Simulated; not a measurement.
**C6H7B: reading failed and doubtful runs**

3 inputs were typed for C6H7B. Each is run as it stands; the log then has to tell whether the result can be used.

Program: an electronic-structure code, Gaussian basis. Level of theory: the settings change from run to run. These are calculated values, not measurements.

## 1. The relaxed structure

The geometry comes from an earlier relaxation with PBE0-D4 in a triple-zeta def2 set; it is a stationary point, not always the lowest conformer.

SMILES `Bc1ccccc1`, 14 atoms, charge 0, spin multiplicity 1.

Atoms are counted from 1 here; the program's logs count them from 0.

Bond lengths: B1–C2 1.532 Å, B1–H8 1.198 Å, B1–H9 1.198 Å, C2–C3 1.403 Å, C2–C7 1.403 Å, C3–C4 1.384 Å, C3–H10 1.085 Å, C4–C5 1.389 Å, C4–H11 1.084 Å, C5–C6 1.389 Å, C5–H12 1.085 Å, C6–C7 1.384 Å, C6–H13 1.084 Å, C7–H14 1.085 Å. Angles: C2–B1–H8 120.3°, C2–B1–H9 120.3°, H8–B1–H9 119.5°, B1–C2–C3 121.1°, B1–C2–C7 121.1°, C3–C2–C7 117.8°, C2–C3–C4 121.3°, C2–C3–H10 118.8°, C4–C3–H10 119.9°, C3–C4–C5 119.6°, C3–C4–H11 120.4°, C5–C4–H11 120.0°, C4–C5–C6 120.4°, C4–C5–H12 119.8°, C6–C5–H12 119.8°, C5–C6–C7 119.6°, C5–C6–H13 120.0°, C7–C6–H13 120.4° and more.

## 2. Try 1

Contents of in.yaml:

```yaml
crystal:
  periodic: [false, false, false]
  atoms:
    - {symbol: B, position_ang: [-0.391241, -1.879613, 1.432679]}
    - {symbol: C, position_ang: [-0.164028, -0.665501, 0.532406]}
    - {symbol: C, position_ang: [-0.058478, -0.873925, -0.821158]}
    - {symbol: C, position_ang: [0.202643, 0.225541, -1.736209]}
    - {symbol: C, position_ang: [0.339314, 1.492411, -1.166464]}
    - {symbol: C, position_ang: [0.233991, 1.680240, 0.111289]}
    - {symbol: C, position_ang: [-0.003982, 0.659812, 1.005632]}
    - {symbol: H, position_ang: [-0.548235, -2.997540, 1.027713]}
    - {symbol: H, position_ang: [-0.543108, -1.635787, 2.681154]}
    - {symbol: H, position_ang: [-0.162411, -1.891018, -1.322161]}
    - {symbol: H, position_ang: [0.409766, 0.008911, -2.745085]}
    - {symbol: H, position_ang: [0.516148, 2.270893, -1.743473]}
    - {symbol: H, position_ang: [0.288991, 2.705050, 0.546634]}
    - {symbol: H, position_ang: [-0.128018, 0.758188, 2.110249]}
basis:
  gaussian: {orbitals: "6-31G*", nuclear_model: gaussian}
magnetization: {spin_polarized: true, initial_magnetization: 6}
hamiltonian: {xc: {name: revPBE0}, dispersion: d4}
output: {forces: true}
```

Run with:

```sh
> dft run in.yaml --threads 4 --pin off --events-out ev --progress --plain --max-ram 11315MiB
```

Output, shortened:

```text
Functional definition: revPBE0
  name "revPBE0"
  cite "Zhang & Yang, Phys. Rev. Lett. 80, 890 (1998) doi:10.1103/PhysRevLett.80.890"
  cite "Adamo & Barone, J. Chem. Phys. 110, 6158 (1999) doi:10.1063/1.478522"
  cite "Perdew, Burke & Ernzerhof, Phys. Rev. Lett. 77, 3865 (1996) doi:10.1103/PhysRevLett.77.3865"
[...]
1231 factors; integrals over basis functions are off by at most 1.5e-3 eV
[...]
mean field -6993.92364501 eV, -257.0219533025 hartree, gradient 3.2e-5 eV, S^2 12.016551; 4 other end points of the search recorded, 0 dependent functions left out
[...]
reference -6993.92367224 eV, -257.0219543032 hartree; 27, 21 occupied and 92, 98 virtual orbitals, 1231 factors
Total energy: -6994.78341363 eV, -257.0535492166 hartree
Atom 0 at    -0.391241    -1.879613     1.432679 Å, force    -0.047731    -3.571556    -0.390139 eV/Å
Atom 1 at    -0.164028    -0.665501     0.532406 Å, force     0.041408     3.467708     3.007194 eV/Å
Atom 2 at    -0.058478    -0.873925    -0.821158 Å, force    -0.286982    -4.614372    -4.394546 eV/Å
Atom 3 at     0.202643     0.225541    -1.736209 Å, force    -0.292509    -1.183567    -0.557690 eV/Å
Atom 4 at     0.339314     1.492411    -1.166464 Å, force     0.209395    -1.800578    -4.770940 eV/Å
Atom 5 at     0.233991     1.680240     0.111289 Å, force    -0.156464     4.781598     7.719399 eV/Å
Atom 6 at    -0.003982     0.659812     1.005632 Å, force    -0.588991    -1.643305     3.534065 eV/Å
Atom 7 at    -0.548235    -2.997540     1.027713 Å, force    -0.204021    -0.336492     0.810153 eV/Å
Atom 8 at    -0.543108    -1.635787     2.681154 Å, force    -0.122293     0.304638    -0.093573 eV/Å
Atom 9 at    -0.162411    -1.891018    -1.322161 Å, force     0.089310     1.276833     0.937577 eV/Å
Atom 10 at     0.409766     0.008911    -2.745085 Å, force     0.257406    -0.272905    -1.135511 eV/Å
Atom 11 at     0.516148     2.270893    -1.743473 Å, force     0.892661     3.718341    -3.061258 eV/Å
Atom 12 at     0.288991     2.705050     0.546634 Å, force    -0.017869    -0.730279    -0.474706 eV/Å
Atom 13 at    -0.128018     0.758188     2.110249 Å, force     0.226680     0.603938    -1.130024 eV/Å
Dipole moment:     0.040941     0.342113    -0.115896 e Å
```

It took 7 s on 4 threads of Arm Neoverse V2, shared host.

What is wrong: It ended without an error, which proves nothing about the input. The spin is set far too high for this molecule. Its coordinates are also moved off the relaxed structure (shortest distance 0.99 Å, against 1.08 Å), and have to be restored too. It asks for 6 unpaired electrons; the ground state has 0. Its energy belongs to an excited spin state, not the ground state. To mend it, set initial_magnetization back to that of the ground state.

## 3. Try 2

Contents of in.yaml:

```yaml
crystal:
  periodic: [false, false, false]
  atoms:
    - {symbol: B, position_ang: [-0.798812, -1.692517, 1.346118]}
    - {symbol: C, position_ang: [-0.161471, -0.600547, 0.441808]}
    - {symbol: C, position_ang: [0.017535, -1.046361, -0.694621]}
    - {symbol: C, position_ang: [0.361465, 0.221292, -1.851711]}
    - {symbol: C, position_ang: [0.504884, 1.468990, -1.038601]}
    - {symbol: C, position_ang: [0.207715, 1.659681, 0.010379]}
    - {symbol: C, position_ang: [0.081528, 0.363662, 0.725384]}
    - {symbol: H, position_ang: [-0.766284, -3.229952, 1.036210]}
    - {symbol: H, position_ang: [-0.554021, -1.653242, 2.726920]}
    - {symbol: H, position_ang: [-0.287795, -1.781545, -1.074620]}
    - {symbol: H, position_ang: [0.170616, -0.140824, -2.808184]}
    - {symbol: H, position_ang: [0.475382, 2.320868, -1.604956]}
    - {symbol: H, position_ang: [0.318768, 2.650592, 0.493560]}
    - {symbol: H, position_ang: [-0.319005, 0.801604, 2.005530]}
basis:
  gaussian: {orbitals: def2-SVPD}
total_charge: -1
magnetization: {spin_polarized: true, initial_magnetization: 1}
hamiltonian: {xc: {name: HF}}
correlation: {method: mp2, frozen_orbitals: {B: 9}}
scf: {lower_state_search: light}
```

Same command.

Output:

```text
Functional definition: HF
  name "HF"
  cite "Fock, Z. Phys. 61, 126 (1930) doi:10.1007/BF01340294"
  parent pbe
  exchange = exact_x
  correlation = 0
Error: "frozen_orbitals" has no count for C
```

Run time: 0.05 s. Hardware: 4 threads of Arm Neoverse V2, shared host.

What is wrong: Refused before any calculation. Frozen orbitals are typed for one element alone, and the program wants a count for each. It also asks for charge -1 and multiplicity 2, another species or state than the molecule above. Its coordinates are also moved off the relaxed structure (shortest distance 0.88 Å, against 1.08 Å), and have to be restored too. Fix: leave frozen_orbitals out, or give every element a count that its core really has, and set charge and spin to those of the species named.

## 4. Try 3

Contents of in.yaml:

```yaml
crystal:
  periodic: [false, false, false]
  atoms:
    - {symbol: B, position_ang: [-0.426947, -1.863247, 1.463884]}
    - {symbol: C, position_ang: [-0.155809, -0.677614, 0.532641]}
    - {symbol: C, position_ang: [-0.017492, -0.859808, -0.851922]}
    - {symbol: C, position_ang: [0.227653, 0.208442, -1.696292]}
    - {symbol: C, position_ang: [0.340393, 1.488559, -1.168743]}
    - {symbol: C, position_ang: [0.208401, 1.700513, 0.197771]}
    - {symbol: C, position_ang: [-0.036996, 0.627119, 1.035522]}
    - {symbol: H, position_ang: [-0.524325, -2.970929, 1.018464]}
    - {symbol: H, position_ang: [-0.543189, -1.690305, 2.643470]}
    - {symbol: H, position_ang: [-0.106082, -1.861436, -1.259545]}
    - {symbol: H, position_ang: [0.331810, 0.051133, -2.763784]}
    - {symbol: H, position_ang: [0.532793, 2.327998, -1.828100]}
    - {symbol: H, position_ang: [0.297781, 2.702442, 0.601849]}
    - {symbol: H, position_ang: [-0.140989, 0.788031, 2.103488]}
basis:
  gaussian: {orbitals: pcseg-2, final_grid: {core_spheres: 1, valence_spheres: 1, degree: 3}}
hamiltonian: {xc: {name: r2SCAN}}
output: {forces: true}
```

Same command.

Output, shortened:

```text
Functional definition: r2SCAN
  name "r2SCAN"
  cite "Furness, Kaplan, Ning, Perdew & Sun, J. Phys. Chem. Lett. 11, 8208 (2020) doi:10.1021/acs.jpclett.0c02405"
  cite "Furness, Kaplan, Ning, Perdew & Sun, J. Phys. Chem. Lett. 11, 9248 (2020) doi:10.1021/acs.jpclett.0c03077"
  parent r2scan
[...]
1502 factors; their error is unknown
[...]
a density is far from that of the atoms, so the factors are made again for it
3303 factors; integrals over basis functions are off by at most 5.4e-5 eV
[...]
mean field -7612.11357953 eV, -279.7400143718 hartree, gradient 1.9e-5 eV, S^2 0.000000; 0 other end points of the search recorded, 0 dependent functions left out
[...]
reference -7612.11361926 eV, -279.7400158321 hartree; 24, 24 occupied and 284, 284 virtual orbitals, 3303 factors
Total energy: -7612.11361926 eV, -279.7400158321 hartree
[...]
Atom 4 at     0.340393     1.488559    -1.168743 Å, force    -6.546017   -33.629811    15.526082 eV/Å
Atom 5 at     0.208401     1.700513     0.197771 Å, force   -53.679500  -291.963939   115.138471 eV/Å
Atom 6 at    -0.036996     0.627119     1.035522 Å, force    45.788361   104.376623  -265.536808 eV/Å
Atom 7 at    -0.524325    -2.970929     1.018464 Å, force    -3.488362   -16.413894    10.553886 eV/Å
Atom 8 at    -0.543189    -1.690305     2.643470 Å, force    -3.283596   -12.990204    12.737183 eV/Å
Atom 9 at    -0.106082    -1.861436    -1.259545 Å, force     0.941388    22.247919    18.068153 eV/Å
Atom 10 at     0.331810     0.051133    -2.763784 Å, force     6.477374    37.404588   -11.925952 eV/Å
Atom 11 at     0.532793     2.327998    -1.828100 Å, force    -4.236892   -18.501010    14.511725 eV/Å
Atom 12 at     0.297781     2.702442     0.601849 Å, force     5.118033    19.732226   -20.637658 eV/Å
Atom 13 at    -0.140989     0.788031     2.103488 Å, force    -1.959420   -15.818066    -1.797775 eV/Å
Dipole moment:    -0.116869    -0.301716     0.650863 e Å
```

Run time: 33 s. Hardware: 4 threads of Arm Neoverse V2, shared host; peak memory 1.5 GiB.

**Diagnosis.** It ended without an error, which proves nothing about the input. The integration grid is far too coarse. Its energy carries the error of the grid. Fix: drop final_grid and take the default grid.

## 5. How the tries ended

| try | level | ended | cause | time |
| --- | --- | --- | --- | --- |
| 1 | revPBE0/6-31G* | converged | the spin is set far too high for this molecule | 7 s |
| 2 | MP2/def2-SVPD | refused | frozen orbitals are typed for one element alone, and the program wants a count for each | 0.05 s |
| 3 | r2SCAN/pcseg-2 | converged | the integration grid is far too coarse | 33 s |

2 converged, 1 refused. A refusal costs next to no computing time. 
